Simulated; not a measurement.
# CH₅OSbTe: single points with varied inputs, part 2 of 2

Gaussian basis; the settings change from run to run. Earlier steps stand in the parts before.

## 6. wB97X/x2c-TZVPPall

in.yaml reads:

```yaml
crystal:
  periodic: [false, false, false]
  atoms:
    - {symbol: C, position_ang: [-0.100292, 0.861294, -1.013743]}
    - {symbol: Sb, position_ang: [-0.009380, -1.221601, -0.537747]}
    - {symbol: O, position_ang: [1.679874, -0.909281, 0.432694]}
    - {symbol: Te, position_ang: [-1.812563, -1.114725, 1.567475]}
    - {symbol: H, position_ang: [-1.116681, 1.136152, -1.293338]}
    - {symbol: H, position_ang: [0.215935, 1.420288, -0.133555]}
    - {symbol: H, position_ang: [0.581023, 1.062651, -1.841286]}
    - {symbol: H, position_ang: [2.006986, -1.712728, 0.846395]}
    - {symbol: H, position_ang: [-1.356403, 0.431649, 1.956008]}
basis:
  gaussian: {orbitals: x2c-TZVPPall}
hamiltonian: {xc: {name: wB97X}}
output: {forces: true}
```

Command:

```sh
dft run in.yaml --threads 4 --pin off --events-out ev --progress --plain --max-ram 10444MiB
```

The log of the run, cut to the lines that bear on the results:

```text
Functional definition: wB97X
  name "wB97X"
  cite "Chai & Head-Gordon, J. Chem. Phys. 128, 084106 (2008) doi:10.1063/1.2834918"
  cite "Becke, J. Chem. Phys. 107, 8554 (1997) doi:10.1063/1.475007"
[...]
  # The coefficients of nought are those of the uniform gas.
[...]
      + exact_x_lr(omega)
[...]
      + integral(e_c_pw_opposite_spin*poly(b97_u_opposite, 1, cos1, cos2, cos3, cos4))
1778 factors; their error is unknown
326 factors; integrals over basis functions are off by at most 7.6e-6 eV
[...]
mean field -364408.38036233 eV, -13391.7609734439 hartree, gradient 6.3e-5 eV, S^2 0.000000; 0 other end points of the search recorded, 0 dependent functions left out
[...]
reference -364408.38033179 eV, -13391.7609723215 hartree; 61, 61 occupied and 191, 191 virtual orbitals, 1778 factors
Total energy: -364408.38033179 eV, -13391.7609723215 hartree
Relativity: scalar
Atom 0 at    -0.100292     0.861294    -1.013743 Å, force     0.005933    -0.117402    -0.000608 eV/Å
Atom 1 at    -0.009380    -1.221601    -0.537747 Å, force    -0.061897     0.113438    -0.032762 eV/Å
Atom 2 at     1.679874    -0.909281     0.432694 Å, force     0.046793    -0.210857     0.114100 eV/Å
Atom 3 at    -1.812563    -1.114725     1.567475 Å, force     0.057972     0.064733    -0.023592 eV/Å
Atom 4 at    -1.116681     1.136152    -1.293338 Å, force     0.053060     0.021704     0.004649 eV/Å
Atom 5 at     0.215935     1.420288    -0.133555 Å, force    -0.023512    -0.010957    -0.052136 eV/Å
Atom 6 at     0.581023     1.062651    -1.841286 Å, force    -0.050128     0.016228     0.050728 eV/Å
Atom 7 at     2.006986    -1.712728     0.846395 Å, force    -0.003526     0.174692    -0.064166 eV/Å
Atom 8 at    -1.356403     0.431649     1.956008 Å, force    -0.024695    -0.051578     0.003787 eV/Å
Dipole moment:     0.011216    -0.105141    -0.273023 e Å
```

It took 18 s on 4 threads of Arm Neoverse V2, shared host; peak memory 1.3 GiB.

Largest force 0.244 eV/Å, dipole 1.41 D.

## 7. B97/x2c-TZVPPall

Set apart from the defaults: finite nuclei.

in.yaml: that of step 6 with these lines changed.

```diff
@@ -13,4 +13,4 @@
 basis:
-  gaussian: {orbitals: x2c-TZVPPall}
-hamiltonian: {xc: {name: wB97X}}
+  gaussian: {orbitals: x2c-TZVPPall, nuclear_model: gaussian}
+hamiltonian: {xc: {name: B97}}
 output: {forces: true}
```

The command is unchanged.

The log of the run, cut to the lines that bear on the results:

```text
Functional definition: B97
  name "B97"
  cite "Becke, J. Chem. Phys. 107, 8554 (1997) doi:10.1063/1.475007"
[...]
      + integral(e_c_pw_opposite_spin*poly(b97_u_opposite, cos0, cos1, cos2))
1778 factors; their error is unknown
[...]
mean field -364378.80660109 eV, -13390.6741577641 hartree, gradient 3.7e-5 eV, S^2 0.000000; 0 other end points of the search recorded, 0 dependent functions left out
[...]
reference -364378.80662453 eV, -13390.6741586255 hartree; 61, 61 occupied and 191, 191 virtual orbitals, 1778 factors
Total energy: -364378.80662453 eV, -13390.6741586255 hartree
Relativity: scalar
Atom 0 at    -0.100292     0.861294    -1.013743 Å, force    -0.001135     0.224367    -0.066203 eV/Å
Atom 1 at    -0.009380    -1.221601    -0.537747 Å, force    -0.137990    -0.325856    -0.282341 eV/Å
Atom 2 at     1.679874    -0.909281     0.432694 Å, force     0.318878     0.037805     0.171737 eV/Å
Atom 3 at    -1.812563    -1.114725     1.567475 Å, force    -0.199617    -0.083350     0.175501 eV/Å
Atom 4 at    -1.116681     1.136152    -1.293338 Å, force    -0.006393     0.020941    -0.013079 eV/Å
Atom 5 at     0.215935     1.420288    -0.133555 Å, force    -0.002440     0.026653    -0.000860 eV/Å
Atom 6 at     0.581023     1.062651    -1.841286 Å, force     0.005553     0.020163    -0.017315 eV/Å
Atom 7 at     2.006986    -1.712728     0.846395 Å, force     0.011192    -0.000110    -0.002442 eV/Å
Atom 8 at    -1.356403     0.431649     1.956008 Å, force     0.011952     0.079388     0.035003 eV/Å
Dipole moment:     0.022207    -0.109418    -0.263066 e Å
```

Wall time 15 s (4 threads of Arm Neoverse V2, shared host); peak memory 1.1 GiB.

Largest force 0.453 eV/Å, dipole 1.37 D.

## 8. PBE0-DH/def2-TZVPD

Options: high accuracy.

in.yaml: that of step 7 with these lines changed.

```diff
@@ -13,4 +13,5 @@
 basis:
-  gaussian: {orbitals: x2c-TZVPPall, nuclear_model: gaussian}
-hamiltonian: {xc: {name: B97}}
+  gaussian: {orbitals: def2-TZVPD}
+hamiltonian: {xc: {name: PBE0-DH}}
+accuracy: high
 output: {forces: true}
```

Launched as before.

The log of the run, cut to the lines that bear on the results:

```text
Functional definition: PBE0-DH
  name "PBE0-DH"
  cite "Brémond & Adamo, J. Chem. Phys. 135, 024106 (2011) doi:10.1063/1.3604569"
  cite "Perdew, Burke & Ernzerhof, Phys. Rev. Lett. 77, 3865 (1996) doi:10.1103/PhysRevLett.77.3865"
[...]
4292 factors; integrals over basis functions are off by at most 3.5e-9 eV
[...]
mean field -16987.90341472 eV, -624.2939356763 hartree, gradient 4.3e-8 eV, S^2 0.000000; 0 other end points of the search recorded, 0 dependent functions left out
10 core orbitals not correlated: weight in the atoms' cores, before any rotation towards them, 1.000 or more for the frozen orbitals, at most 0.000 for the correlated occupied ones
reference -16987.90341749 eV, -624.2939357781 hartree; 23, 23 occupied and 204, 204 virtual orbitals, 4292 factors
second order -40.35315996 eV of doubles, -0.00000000 eV of singles
[...]
Total energy: -16992.94756248 eV, -624.4793046877 hartree
Atom 0 at    -0.100292     0.861294    -1.013743 Å, force     0.009470    -0.082108     0.014000 eV/Å
Atom 1 at    -0.009380    -1.221601    -0.537747 Å, force     0.068926     0.233419     0.189214 eV/Å
Atom 2 at     1.679874    -0.909281     0.432694 Å, force    -0.143018    -0.190219    -0.026314 eV/Å
Atom 3 at    -1.812563    -1.114725     1.567475 Å, force     0.153216     0.130374    -0.091873 eV/Å
Atom 4 at    -1.116681     1.136152    -1.293338 Å, force     0.092111    -0.025098     0.021994 eV/Å
Atom 5 at     0.215935     1.420288    -0.133555 Å, force    -0.033994    -0.053700    -0.074918 eV/Å
Atom 6 at     0.581023     1.062651    -1.841286 Å, force    -0.064781    -0.022076     0.076811 eV/Å
Atom 7 at     2.006986    -1.712728     0.846395 Å, force    -0.039003     0.142111    -0.074757 eV/Å
Atom 8 at    -1.356403     0.431649     1.956008 Å, force    -0.042927    -0.132704    -0.034158 eV/Å
Dipole moment:     0.021856    -0.078248    -0.269319 e Å
```

Wall time 68 s (4 threads of Arm Neoverse V2, shared host); peak memory 2 GiB.

Largest force 0.308 eV/Å, dipole 1.35 D.

## 9. MP2/def2-TZVPP

Options: charge -1, multiplicity 2.

in.yaml: that of step 8 with these lines changed.

```diff
@@ -13,5 +13,7 @@
 basis:
-  gaussian: {orbitals: def2-TZVPD}
-hamiltonian: {xc: {name: PBE0-DH}}
-accuracy: high
+  gaussian: {orbitals: def2-TZVPP}
+total_charge: -1
+magnetization: {spin_polarized: true, initial_magnetization: 1}
+hamiltonian: {xc: {name: HF}}
+correlation: {method: mp2}
 output: {forces: true}
```

The command is unchanged.

The log of the run, cut to the lines that bear on the results:

```text
Functional definition: HF
  name "HF"
  cite "Fock, Z. Phys. 61, 126 (1930) doi:10.1007/BF01340294"
  parent pbe
[...]
1708 factors; integrals over basis functions are off by at most 1.0e-3 eV
[...]
mean field -16924.14719721 eV, -621.9509378986 hartree, gradient 9.7e-6 eV, S^2 0.780438; 8 other end points of the search recorded, 0 dependent functions left out
10 core orbitals not correlated: weight in the atoms' cores, before any rotation towards them, 1.000 or more for the frozen orbitals, at most 0.000 for the correlated occupied ones
reference -16924.14719721 eV, -621.9509378986 hartree; 24, 23 occupied and 198, 199 virtual orbitals, 1708 factors
second order -34.37775694 eV of doubles, -0.00000000 eV of singles
[...]
Total energy: -16958.52495415 eV, -623.2142971640 hartree
Atom 0 at    -0.100292     0.861294    -1.013743 Å, force     0.151058     0.149051    -0.031894 eV/Å
Atom 1 at    -0.009380    -1.221601    -0.537747 Å, force     0.989298    -0.849381    -2.751148 eV/Å
Atom 2 at     1.679874    -0.909281     0.432694 Å, force     0.992230     0.393359     0.514869 eV/Å
Atom 3 at    -1.812563    -1.114725     1.567475 Å, force    -1.604388     0.648762     2.119480 eV/Å
Atom 4 at    -1.116681     1.136152    -1.293338 Å, force     0.001348    -0.027126     0.056106 eV/Å
Atom 5 at     0.215935     1.420288    -0.133555 Å, force    -0.082183     0.012054     0.073616 eV/Å
Atom 6 at     0.581023     1.062651    -1.841286 Å, force    -0.127431     0.010178     0.143667 eV/Å
Atom 7 at     2.006986    -1.712728     0.846395 Å, force    -0.226214    -0.020654    -0.047459 eV/Å
Atom 8 at    -1.356403     0.431649     1.956008 Å, force    -0.093717    -0.316243    -0.077237 eV/Å
Dipole moment:     0.080096    -0.158763    -0.155861 e Å
```

It took 44 s on 4 threads of Arm Neoverse V2, shared host; peak memory 1.1 GiB.

Largest force 3.044 eV/Å, ⟨S²⟩ 0.780.

## 10. B2GP-PLYP/ANO-RCC-VTZP

in.yaml: that of step 9 with these lines changed.

```diff
@@ -13,7 +13,3 @@
 basis:
-  gaussian: {orbitals: def2-TZVPP}
-total_charge: -1
-magnetization: {spin_polarized: true, initial_magnetization: 1}
-hamiltonian: {xc: {name: HF}}
-correlation: {method: mp2}
-output: {forces: true}
+  gaussian: {orbitals: ANO-RCC-VTZP}
+hamiltonian: {xc: {name: B2GP-PLYP}}
```

The command is unchanged.

The log of the run, cut to the lines that bear on the results:

```text
Functional definition: B2GP-PLYP
  name "B2GP-PLYP"
  cite "Karton, Tarnopolsky, Lamère, Schatz & Martin, J. Phys. Chem. A 112, 12868 (2008) doi:10.1021/jp801805p"
  cite "Becke, Phys. Rev. A 38, 3098 (1988) doi:10.1103/PhysRevA.38.3098"
  cite "Lee, Yang & Parr, Phys. Rev. B 37, 785 (1988) doi:10.1103/PhysRevB.37.785"
[...]
1852 factors; integrals over basis functions are off by at most 8.6e-4 eV
[...]
mean field -364323.78131371 eV, -13388.6520157504 hartree, gradient 7.7e-6 eV, S^2 0.000000; 0 other end points of the search recorded, 0 dependent functions left out
38 core orbitals not correlated: weight in the atoms' cores, before any rotation towards them, 1.000 or more for the frozen orbitals, at most 0.000 for the correlated occupied ones
reference -364323.78146108 eV, -13388.6520211662 hartree; 23, 23 occupied and 205, 205 virtual orbitals, 1852 factors
second order -48.62604551 eV of doubles, -0.00000000 eV of singles
Total energy: -364341.28683746 eV, -13389.2953318827 hartree
Relativity: scalar
```

Run time: 28 s. Hardware: 4 threads of Arm Neoverse V2, shared host; peak memory 1.2 GiB.

## 11. The runs in one table

```tsv
level	charge	multiplicity	geometry	functions	energy (eV)	time
r2SCANh/ANO-RCC-VTZP	0	1	relaxed	266	-364386.032	23 s
RPBE/def2-mTZVP	0	1	scaled	130	-16996.824	1.4 s
BHLYP/def2-SVPD	0	1	relaxed	150	-16990.171	3.6 s
wB97/def2-mTZVP	0	1	scaled	130	-16992.276	19 s
wB97X/x2c-TZVPPall	0	1	relaxed	252	-364408.380	18 s
B97/x2c-TZVPPall	0	1	relaxed	252	-364378.807	15 s
PBE0-DH/def2-TZVPD	0	1	relaxed	237	-16992.948	68 s
MP2/def2-TZVPP	-1	2	relaxed	232	-16958.525	44 s
B2GP-PLYP/ANO-RCC-VTZP	0	1	relaxed	266	-364341.287	28 s
```

## 12. What came out

What follows sums up all 2 parts.

```
                                         quantity                     value
                                             runs                         9
                                         quickest    RPBE/def2-mTZVP, 1.4 s
                                          slowest  PBE0-DH/def2-TZVPD, 68 s
spread of total energies, same state and geometry               347418.2 eV
                  dipole, same state and geometry            1.35 to 1.46 D
```

Run time spans a factor of 47, from RPBE/def2-mTZVP to PBE0-DH/def2-TZVPD. The jobs differ in tasks and options as well as level. The totals spread over 347418 eV; they can't be compared across methods or bases. Some of these runs are scalar-relativistic and others not, which shifts the totals of all-electron atoms past neon by several eV an atom and more; core potentials, where a basis has them, take the core out of the total altogether. At the PBE0-D4/def2-TZVP geometry and in the same state, the sound runs without point charges leave forces up to 0.80 eV/Å (BHLYP/def2-SVPD), against 5.8 eV/Å where the atoms were moved. At that geometry and state the dipole changes by 8 % between the lowest and highest value.
